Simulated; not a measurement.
# Mo(111) (Fm-3m bulk, slab 7 Å thick) with one adsorbed F in a 2 × 2 cell: relaxation and tunnelling images, part 4 of 4

The task: relax Mo(111) (Fm-3m bulk, slab 7 Å thick) with one adsorbed F in a 2 × 2 cell and compute the vacuum tail of its states by energy, as an STM tip samples it, and see how charge moves on adsorption.

DFT PBE, scalar-relativistic, plane waves, PAW. The steps go on from the part before.

## 7. The slab alone, at its places under the adsorbate

input.yaml

```yaml
crystal:
  lattice:
    - [5.69928066, 0.0, 0.0]
    - [-2.84964032, 4.93572184, 0.0]
    - [0.0, 0.0, 28.5401649698]
  atoms:
    - { symbol: Mo, position: [0.333333335, 0.166666665, 0.3503833986] }
    - { symbol: Mo, position: [0.333333335, 0.666666665, 0.3503833986] }
    - { symbol: Mo, position: [0.833333335, 0.166666665, 0.3503833986] }
    - { symbol: Mo, position: [0.833333335, 0.666666665, 0.3503833986] }
    - { symbol: Mo, position: [0.166666665, 0.333333335, 0.4319078657] }
    - { symbol: Mo, position: [0.166666665, 0.833333335, 0.4319078657] }
    - { symbol: Mo, position: [0.666666665, 0.333333335, 0.4319078657] }
    - { symbol: Mo, position: [0.666666665, 0.833333335, 0.4319078657] }
    - { symbol: Mo, position: [-0.0660841019, 0.0607632736, 0.5085251964] }
    - { symbol: Mo, position: [-0.0611780125, 0.5611780125, 0.5095413411] }
    - { symbol: Mo, position: [0.4472324369, 0.0527675631, 0.5194754347] }
    - { symbol: Mo, position: [0.4392367264, 0.5660841019, 0.5085251964] }
    - { symbol: Mo, position: [0.2095446038, 0.2904553962, 0.5826077594] }
    - { symbol: Mo, position: [0.2549587948, 0.7468929344, 0.5975103168] }
    - { symbol: Mo, position: [0.7531070656, 0.2450412052, 0.5975103168] }
    - { symbol: Mo, position: [0.7868859356, 0.7131140644, 0.5807543845] }
basis:
  ecutwfc: 600.0
  fft_grid_basis: typed
kpoints:
  mp_grid: { grid: [6, 6, 1] }
hamiltonian:
  xc: pbe
  pseudopotentials: { kind: paw }
scf:
  occupations: { method: gaussian, width: 0.1 }
output:
  forces: true
  eigenvalues: true
  write_density: true
  volumetric_format: npy
efield:
  axis: 3
  dipole_correction: true
  ramp_width: 0.04
```

On the command line:

```sh
> dft run input.yaml --threads 4 --pin off --max-ram 8847MiB --backend cpu --events-out ev --progress --plain --runs-dir out
```

Standard output:

```text
Warning: RAYON_NUM_THREADS=4 ignored (pool sized by the plan → 4); use --threads N
Engine: dft, aarch64-unknown-linux-gnu
Pseudopotentials: kind: paw
Pseudopotential: Mo, paw, valence charge 14, recommended cutoff 420 eV (normal), Mo.paw
Functional definition: PBE
  parameter kappa = 0.804
  parameter beta = 0.06672455060314922
  exchange = pbe_x(kappa = kappa, mu = beta*pi^2/3)
  correlation = pbe_c(beta = beta)
Crystal: 16 atoms, lattice volume = 802.837 Å³
Basis set: ecut = 600 eV, 26863 PW (Γ), exchange–correlation on 96×96×480 points (8 copies of the dense FFT grid, shifted against one another)
Bands: 135, of which v1, the nominal top of the filled ones, is band 112 counted from 1 (111 counted from 0)
Symmetry: 2 space group operations
Space group: Cm (ITA 8), of the structure as read, at distance tolerance 9.3e-5 Å
k-points: 13 of 36 (time reversal used)
Non-local potential: Mo, projectors of the file, l = 0: 3, l = 1: 2, l = 2: 2, l = 3: 1
PAW form: soft (Blöchl's): semilocal exchange-correlation on the pseudo side does not see the compensation charge
PAW one-centre angular grid: Mo, 590 points (default); XC on 64 Gauss nodes
Initial density: superposition of atomic densities (neutral atoms: chi_scale 0, normalization atom), corrected by the library's trained network
Initial wavefunctions: pseudopotential atomic-orbital guess
Functional: x = pbe(κ = 0.804, μ = 0.2195149727645171), c = pbe(β = 0.06672455060314922)
SCF iter   1: F=—  HF=-79281.408876 eV  |F-HF|=—  |Δ(HF+E_count)|=         —  Δρ=4.95e-3  dr2=6.79e-1  ethr=1.77e-3  p=0.077 e·Å  D=1.73e-2 V/Å  ΔV_dip=-0.49 eV  dr2_dipole=2.17e-2  V_vac-E_F(+/−)=4.51/5.00 eV  ⟨swp⟩=9.5  Hψ=8782  notcnv=0
efield: sawtooth ramp at fractional position 0.9539 (placed from the atoms, in the widest stretch of the axis that holds none; the zero of the levels goes with the place), width 0.0400; the density the first Hamiltonian is built on has a dipole p = 0.077 e·Å; the dipole correction subtracts the counter field D = 1.73e-2 V/Å, which shifts the + side's vacuum level by -0.49 eV against the − side's; the planar-averaged density in the ramp window peaks in size at 2.7e-6 e/Å³
preconditioner: auto → LDOS  [metal: Δε(μ)=0.012 eV  Ē_g=3.461 eV  σ=0.100 eV  W_gap=0.07  n_scr=128 (ndim 8)  ℏωp=12.8 eV  f_vac=0.613  D(μ)=18.87/eV (n_scr^D=108)  β→1.0]
SCF iter   2: F=—  HF=-79281.381575 eV  |F-HF|=—  |Δ(HF+E_count)|=   2.73e-2  Δρ=1.85e-3  dr2=4.83e-2  ethr=3.03e-4  p=0.041 e·Å  D=9.22e-3 V/Å  ΔV_dip=-0.26 eV  dr2_dipole=1.75e-4  V_vac-E_F(+/−)=4.49/4.75 eV  ⟨swp⟩=1.2  Hψ=2030  notcnv=0  defer=27
SCF iter   3: F=—  HF=-79281.378137 eV  |F-HF|=—  |Δ(HF+E_count)|=   3.44e-3  Δρ=4.94e-4  dr2=4.19e-3  ethr=2.16e-5  p=0.042 e·Å  D=9.56e-3 V/Å  ΔV_dip=-0.27 eV  dr2_dipole=1.45e-4  V_vac-E_F(+/−)=4.48/4.75 eV  ⟨swp⟩=3.2  Hψ=3555  notcnv=0  defer=27
SCF iter   4: F=—  HF=-79281.377911 eV  |F-HF|=—  |Δ(HF+E_count)|=   2.26e-4  Δρ=1.49e-4  dr2=3.66e-4  ethr=1.87e-6  p=0.039 e·Å  D=8.83e-3 V/Å  ΔV_dip=-0.25 eV  dr2_dipole=6.05e-7  V_vac-E_F(+/−)=4.48/4.73 eV  ⟨swp⟩=2.0  Hψ=2374  notcnv=0  defer=27
SCF iter   5: F=—  HF=-79281.377912 eV  |F-HF|=—  |Δ(HF+E_count)|=   3.97e-7  Δρ=5.58e-5  dr2=4.38e-5  ethr=1.63e-7  p=0.039 e·Å  D=8.70e-3 V/Å  ΔV_dip=-0.25 eV  dr2_dipole=3.45e-7  V_vac-E_F(+/−)=4.48/4.73 eV  ⟨swp⟩=2.9  Hψ=2931  notcnv=0  defer=27
SCF iter   6: F=—  HF=-79281.377537 eV  |F-HF|=—  |Δ(HF+E_count)|=   3.75e-4  Δρ=2.23e-5  dr2=9.80e-6  ethr=1.96e-8  p=0.038 e·Å  D=8.61e-3 V/Å  ΔV_dip=-0.25 eV  dr2_dipole=6.66e-7  V_vac-E_F(+/−)=4.48/4.72 eV  ⟨swp⟩=3.0  Hψ=3105  notcnv=0  defer=8
SCF iter   7: F=—  HF=-79281.377540 eV  |F-HF|=—  |Δ(HF+E_count)|=   2.58e-6  Δρ=6.83e-6  dr2=6.60e-7  ethr=4.38e-9  p=0.038 e·Å  D=8.55e-3 V/Å  ΔV_dip=-0.24 eV  dr2_dipole=1.72e-9  V_vac-E_F(+/−)=4.48/4.72 eV  ⟨swp⟩=2.1  Hψ=2356  notcnv=0  defer=8
SCF iter   8: F=-79281.377540 eV  HF=-79281.377540 eV  |F-HF|=9.20e-8  |Δ(HF+E_count)|=   4.00e-7  Δρ=2.41e-6  dr2=7.55e-8  ethr=4.46e-11  p=0.038 e·Å  D=8.54e-3 V/Å  ΔV_dip=-0.24 eV  dr2_dipole=3.91e-9  V_vac-E_F(+/−)=4.48/4.72 eV  ⟨swp⟩=16.6  Hψ=9264  notcnv=0
SCF 1 converged in 8 iterations: F = -79281.377540 eV  dr2 = 7.55e-8
SCF converged after 8 iterations
Free energy (F): -79281.377540 eV
Harris-Foulkes:  -79281.377540 eV  (|F-HF|=9.20e-8)
Internal energy: -79281.282097 eV  (E = F + TS)
E sigma→0 (E₀):  -79281.329819 eV
Entropy (-TS):   -0.095443 eV (-5.965 meV/atom)
Fermi energy:    3.417217 eV
Dipole field:    D = 0.008494 V/Å  (p = 0.037684 e·Å, saw-weighted, corrected)
Work function:   Φ+ = 4.4776 eV   Φ− = 4.7200 eV
Levels:          The Fermi level and band energies are counted from a zero that moves with the ramp; work functions are not
--- Per-component energies (eV) ---
  E_band       = -4736.416204
  E_kinetic    = 7034.243045
  E_local      = -375526.877564  (includes V_loc(G=0)·N_el)
  E_nonlocal   = 2299.830032
  E_hartree    = 183702.032049
  E_xc         = -2917.952616
  E_vxc        = -3639.795743  (∫ρ·V_xc dr)
  E_paw        = -51223.531229  (= ΣΔE_a)
  E_vpaw       = -2308.016272  (= ΣTr[D̂ρ^β])
  E_aug_tail   = -0.000064  (compensation charges beyond the density's cutoff)
  E_efield     = 0.000160  (sawtooth field / dipole correction)
  E_vefield    = 0.168427  (∫n·V_field dr)
  E_ewald      = 157350.974090
  E_smearing   = -0.095443  (= −TS)
  E_closure    = -0.000000  (closes the sum)
  Σ components = -79281.377540   (vs F -79281.377540, Δ=0.00e0)
--- Forces (eV/Å), atoms counted from 1 ---
  atom   1  Mo     0.04594004    -0.02652350     0.26761225
  atom   2  Mo     0.03176367     0.01683227     0.25385173
  atom   3  Mo     0.00130466    -0.03592428     0.25385173
  atom   4  Mo     0.13540817    -0.07817795     0.07618332
  atom   5  Mo     0.02479391    -0.01431477    -0.24015678
  atom   6  Mo     0.18952183     0.54344050    -0.02471504
  atom   7  Mo    -0.37587236    -0.43585097    -0.02471504
  atom   8  Mo    -0.06293864     0.03633764    -0.39460202
  atom   9  Mo     0.04923209    -0.02233968    -0.07588210
  atom  10  Mo     0.10490097    -0.06056461     0.03366375
  atom  11  Mo    -0.01573066     0.00908210    -0.10274994
  atom  12  Mo     0.04396278    -0.03146640    -0.07588210
  atom  13  Mo     0.30612240    -0.17673985     0.36770396
  atom  14  Mo     0.26451531     0.68446785    -0.40956405
  atom  15  Mo    -0.46050889    -0.57131090    -0.40956405
  atom  16  Mo    -0.28240010     0.16304378     0.50509650
  max |Σ_I F_I| component: 1.32e-4 eV/Å
--- Band table (eV; the first three rows and the last of 13) ---
  k-point 0: bands = ["-57.5414", "-57.4340", "-57.3792", "-57.3458", "-57.3313", "-57.2895", "-57.2857", "-57.2783", "-57.2632", "-57.2262", "-57.2098", "-57.2048", "-57.1912", "-57.1835", "-57.1465", "-57.0820", "-32.2681", "-32.1899", "-32.1799", "-32.1241", "-32.0770", "-32.0431", "-32.0145", "-31.9245", "-31.9063", "-31.9036", "-31.8226", "-31.8053", "-31.7954", "-31.7319", "-31.6469", "-31.5160", "-31.4507", "-31.4353", "-31.3931", "-31.3738", "-31.3563", "-31.3332", "-31.3230", "-31.2867", "-31.2534", "-31.2518", "-31.2206", "-31.1958", "-31.1485", "-31.1236", "-31.1205", "-31.1003", "-31.0755", "-31.0645", "-31.0394", "-31.0317", "-31.0173", "-30.9940", "-30.9884", "-30.9332", "-30.8974", "-30.8507", "-30.8466", "-30.8385", "-30.8267", "-30.7846", "-30.7443", "-30.7199", "-2.9680", "-1.8357", "-1.4626", "-1.2887", "-1.2559", "-1.1930", "-1.0957", "-1.0180", "-0.9871", "-0.9676", "-0.8798", "-0.4972", "-0.4958", "-0.4328", "-0.3916", "-0.2978", "-0.2154", "-0.0091", "0.0156", "0.2927", "0.5645", "0.5792", "1.0623", "1.2119", "1.3117", "1.5890", "1.6263", "1.8278", "1.9227", "2.0110", "2.2118", "2.3731", "2.4606", "2.5853", "2.6958", "2.8209", "2.8471", "2.9633", "3.0320", "3.1128", "3.1347", "3.1922", "3.3190", "3.3598", "3.4389", "3.5517", "3.5708", "3.6519", "3.6767", "3.8487", "3.9089", "3.9938", "4.2550", "4.4583", "4.6361", "4.8089", "4.8468", "4.9759", "5.0949", "5.1109", "5.1615", "5.2441", "5.4600", "5.6135", "5.7349", "5.7415", "5.7896", "5.8393", "5.9854", "6.2283", "6.2733"]
  k-point 1: bands = ["-57.5290", "-57.4271", "-57.3788", "-57.3510", "-57.3274", "-57.3013", "-57.2916", "-57.2801", "-57.2530", "-57.2276", "-57.2139", "-57.2053", "-57.1938", "-57.1881", "-57.1446", "-57.0805", "-32.2370", "-32.1595", "-32.1518", "-32.0894", "-32.0430", "-32.0060", "-31.9832", "-31.9003", "-31.8790", "-31.8588", "-31.7956", "-31.7791", "-31.7538", "-31.7274", "-31.6502", "-31.5427", "-31.5084", "-31.4706", "-31.4112", "-31.3676", "-31.3575", "-31.3385", "-31.3192", "-31.3021", "-31.2754", "-31.2590", "-31.2271", "-31.1842", "-31.1627", "-31.1402", "-31.1321", "-31.1221", "-31.0886", "-31.0734", "-31.0575", "-31.0391", "-31.0205", "-31.0157", "-31.0063", "-30.9432", "-30.9167", "-30.9061", "-30.8642", "-30.8488", "-30.8335", "-30.7924", "-30.7494", "-30.7241", "-2.7292", "-1.6063", "-1.3002", "-1.1713", "-1.0863", "-1.0230", "-0.9513", "-0.8586", "-0.8118", "-0.7968", "-0.6845", "-0.4386", "-0.3473", "-0.2772", "-0.2253", "-0.1491", "-0.0437", "0.1103", "0.2389", "0.4006", "0.6271", "0.6738", "1.1346", "1.1723", "1.2919", "1.5145", "1.6666", "1.7467", "1.8800", "1.9496", "2.0861", "2.1964", "2.3422", "2.4705", "2.6323", "2.6623", "2.7948", "2.8304", "2.9201", "2.9873", "3.0621", "3.1357", "3.1980", "3.2676", "3.3536", "3.4235", "3.5106", "3.5792", "3.6764", "3.7233", "3.8119", "4.0040", "4.0948", "4.2191", "4.2939", "4.4856", "4.6707", "4.7570", "4.8863", "4.9781", "5.0685", "5.1264", "5.1735", "5.2464", "5.4159", "5.6283", "5.7686", "5.8157", "5.9464", "6.0613", "6.1466"]
  k-point 2: bands = ["-57.4949", "-57.4163", "-57.3845", "-57.3627", "-57.3345", "-57.3107", "-57.2921", "-57.2756", "-57.2466", "-57.2320", "-57.2245", "-57.2055", "-57.2014", "-57.1948", "-57.1416", "-57.0775", "-32.1625", "-32.0977", "-32.0782", "-32.0084", "-31.9675", "-31.9216", "-31.9005", "-31.8441", "-31.8234", "-31.7737", "-31.7451", "-31.7313", "-31.7140", "-31.6838", "-31.6409", "-31.5716", "-31.5473", "-31.5097", "-31.4516", "-31.4179", "-31.4009", "-31.3811", "-31.3542", "-31.3278", "-31.2874", "-31.2653", "-31.2409", "-31.2150", "-31.1956", "-31.1770", "-31.1627", "-31.1464", "-31.1413", "-31.1269", "-31.0984", "-31.0772", "-31.0640", "-31.0361", "-31.0209", "-31.0024", "-30.9827", "-30.9185", "-30.8918", "-30.8795", "-30.8322", "-30.8047", "-30.7518", "-30.7333", "-2.0879", "-1.0556", "-1.0030", "-0.8721", "-0.7876", "-0.6586", "-0.5263", "-0.4818", "-0.3703", "-0.2591", "-0.2429", "-0.1676", "-0.0072", "0.0702", "0.1292", "0.2169", "0.3140", "0.5160", "0.6117", "0.7107", "0.8404", "0.9059", "1.0271", "1.1361", "1.2771", "1.3491", "1.4651", "1.5882", "1.6534", "1.7077", "1.8836", "1.9703", "2.0649", "2.1656", "2.2428", "2.3648", "2.5187", "2.6041", "2.6890", "2.7070", "2.8129", "2.8275", "2.9540", "3.0448", "3.1439", "3.2708", "3.3503", "3.4631", "3.5304", "3.5886", "3.6145", "3.6592", "3.7287", "3.7582", "3.8218", "3.9831", "4.1577", "4.3121", "4.4437", "4.6345", "4.8463", "4.8816", "4.9361", "5.0640", "5.1228", "5.1837", "5.2174", "5.3005", "5.4416", "5.4684", "5.6134"]
  k-point 12: bands = ["-57.4733", "-57.4512", "-57.3802", "-57.3522", "-57.3150", "-57.2872", "-57.2864", "-57.2830", "-57.2620", "-57.2490", "-57.2363", "-57.2097", "-57.1948", "-57.1835", "-57.1495", "-57.0827", "-32.2013", "-32.0778", "-32.0674", "-32.0182", "-31.9614", "-31.9172", "-31.8415", "-31.7401", "-31.7377", "-31.7008", "-31.6968", "-31.6608", "-31.6540", "-31.6445", "-31.5909", "-31.5323", "-31.5279", "-31.5200", "-31.4924", "-31.4173", "-31.3839", "-31.3753", "-31.3389", "-31.3196", "-31.3153", "-31.2933", "-31.2896", "-31.2659", "-31.2493", "-31.2369", "-31.2257", "-31.2216", "-31.1975", "-31.1888", "-31.1232", "-31.1123", "-31.0751", "-31.0603", "-31.0076", "-30.9909", "-30.9587", "-30.9268", "-30.9170", "-30.9122", "-30.8790", "-30.8234", "-30.7318", "-30.7314", "-1.3866", "-1.3259", "-0.8166", "-0.5918", "-0.4869", "-0.3613", "-0.3135", "-0.2955", "-0.1961", "-0.1730", "-0.0919", "0.1428", "0.1761", "0.2825", "0.2990", "0.4104", "0.4944", "0.5902", "0.6729", "0.8271", "0.9080", "1.0215", "1.2268", "1.2656", "1.3082", "1.3098", "1.3888", "1.4081", "1.5427", "1.6709", "1.7542", "1.8941", "1.9576", "2.1954", "2.2130", "2.2738", "2.3506", "2.3857", "2.5487", "2.6070", "2.6114", "2.6849", "2.7259", "2.8594", "2.8972", "2.9071", "2.9992", "3.2356", "3.3887", "3.4578", "3.5277", "3.6759", "3.8836", "3.9348", "4.0155", "4.0249", "4.1264", "4.1575", "4.1828", "4.2382", "4.3904", "4.5424", "4.6035", "4.8506", "4.9187", "4.9759", "4.9981", "5.1022", "5.2567", "5.2971", "5.3914"]
```

Wall time 67 s (4 threads of Arm Neoverse V1, shared host); peak memory 3.9 GiB.

Read from this run: work function 4.48 eV (top face), 4.72 eV (bottom face); dipole along +c 0.038 e·Å per cell.

## 8. The adsorbate layer alone

input.yaml

```yaml
crystal:
  lattice:
    - [5.69928066, 0.0, 0.0]
    - [-2.84964032, 4.93572184, 0.0]
    - [0.0, 0.0, 28.5401649698]
  atoms:
    - { symbol: F, position: [0.4926902004, 1.0073097997, 0.6509123595], spin: 1.0 }
basis:
  ecutwfc: 600.0
  fft_grid_basis: typed
kpoints:
  mp_grid: { grid: [6, 6, 1] }
hamiltonian:
  xc: pbe
  pseudopotentials: { kind: paw }
scf:
  occupations: { method: gaussian, width: 0.1 }
output:
  forces: true
  eigenvalues: true
  populations: true
  write_density: true
  volumetric_format: npy
efield:
  axis: 3
  dipole_correction: true
  ramp_width: 0.04
magnetization:
  spin_polarized: true
```

On the command line:

```sh
> dft run input.yaml --threads 4 --pin off --max-ram 8847MiB --backend cpu --events-out ev --progress --plain --runs-dir out
```

Standard output, cut to the lines that bear on the results:

```text
Warning: RAYON_NUM_THREADS=4 ignored (pool sized by the plan → 4); use --threads N
[...]
[... 3 set-up lines as earlier in the session ...]
[...]
Crystal: 1 atoms, lattice volume = 802.837 Å³
Basis set: ecut = 600 eV, 26863 PW (Γ), exchange–correlation on 96×96×480 points (8 copies of the dense FFT grid, shifted against one another)
[...]
Levels:          The Fermi level and band energies are counted from a zero that moves with the ramp; work functions are not
[...]
--- Forces (eV/Å), atoms counted from 1 ---
  atom   1  F      0.00000000     0.00000000    -0.00000412
[...]
--- Band table (eV; the first three rows and the last of 14) ---
  k-point 0 ↑: bands = ["-30.5107", "-13.2695", "-10.8760", "-10.8760", "-0.7159", "0.1522", "0.1527", "0.6102"]
[...]
--- Löwdin populations: 1 site ---
  site symbol       q [e]    m [muB]
     0      F      6.9976     0.9987
  spilling = 0.000348 (of n_electrons = 7.000000)
```

Run time: 14 s. Hardware: 4 threads of Arm Neoverse V1, shared host; peak memory 1.2 GiB.

Read from this run: gap on the mesh 0.95 eV.

## 9. Density difference of adsorption

Slab with adsorbate less slab and adsorbate layer alone, all at the adsorbed geometry (valence pseudo-densities).

About 0.07 electrons move from the surface to the adsorbate side of the mid-plane, and 0.76 electrons are displaced in all. The induced dipole is −0.05 e Å per cell along the outward normal.

The interaction energy at fixed geometry is −5.79 eV per adsorbate: a strong chemical bond. The adsorbate kept the symmetry of its starting site, which needn't be the most stable one. The top face's vacuum level stands 4.79 eV above the Fermi level with the adsorbate and 4.48 eV for the slab alone at the same geometry (+0.31 eV).

## 10. Outcome

What follows sums up all 4 parts.

| quantity | value |
| --- | --- |
| work function, top face | 4.78 eV |
| gap of the slab on its mesh | none (metal) |
| corrugation at −0.25 V, tip 4.5 Å up | 39 pm |
| corrugation at +0.25 V, tip 3.5 Å up | 48 pm |
| interaction energy at fixed geometry | -5.79 eV |
| height of the adsorbate over the top atom | 1.52 Å |

**Reading.** At −0.25 V the brightest spots lie over the Mo atoms about 0.5 Å below the slab's top atoms; the darkest points are over the adsorbed F atom. At +0.25 V the brightest spots lie over the Mo atoms about 2.5 Å below the slab's top atoms; the darkest points are over the adsorbed F atom. The interaction energy at fixed geometry is −5.79 eV per adsorbate: a strong chemical bond. The adsorbate kept the symmetry of its starting site, which needn't be the most stable one. The model has an s-wave tip and no tip-sample forces. 
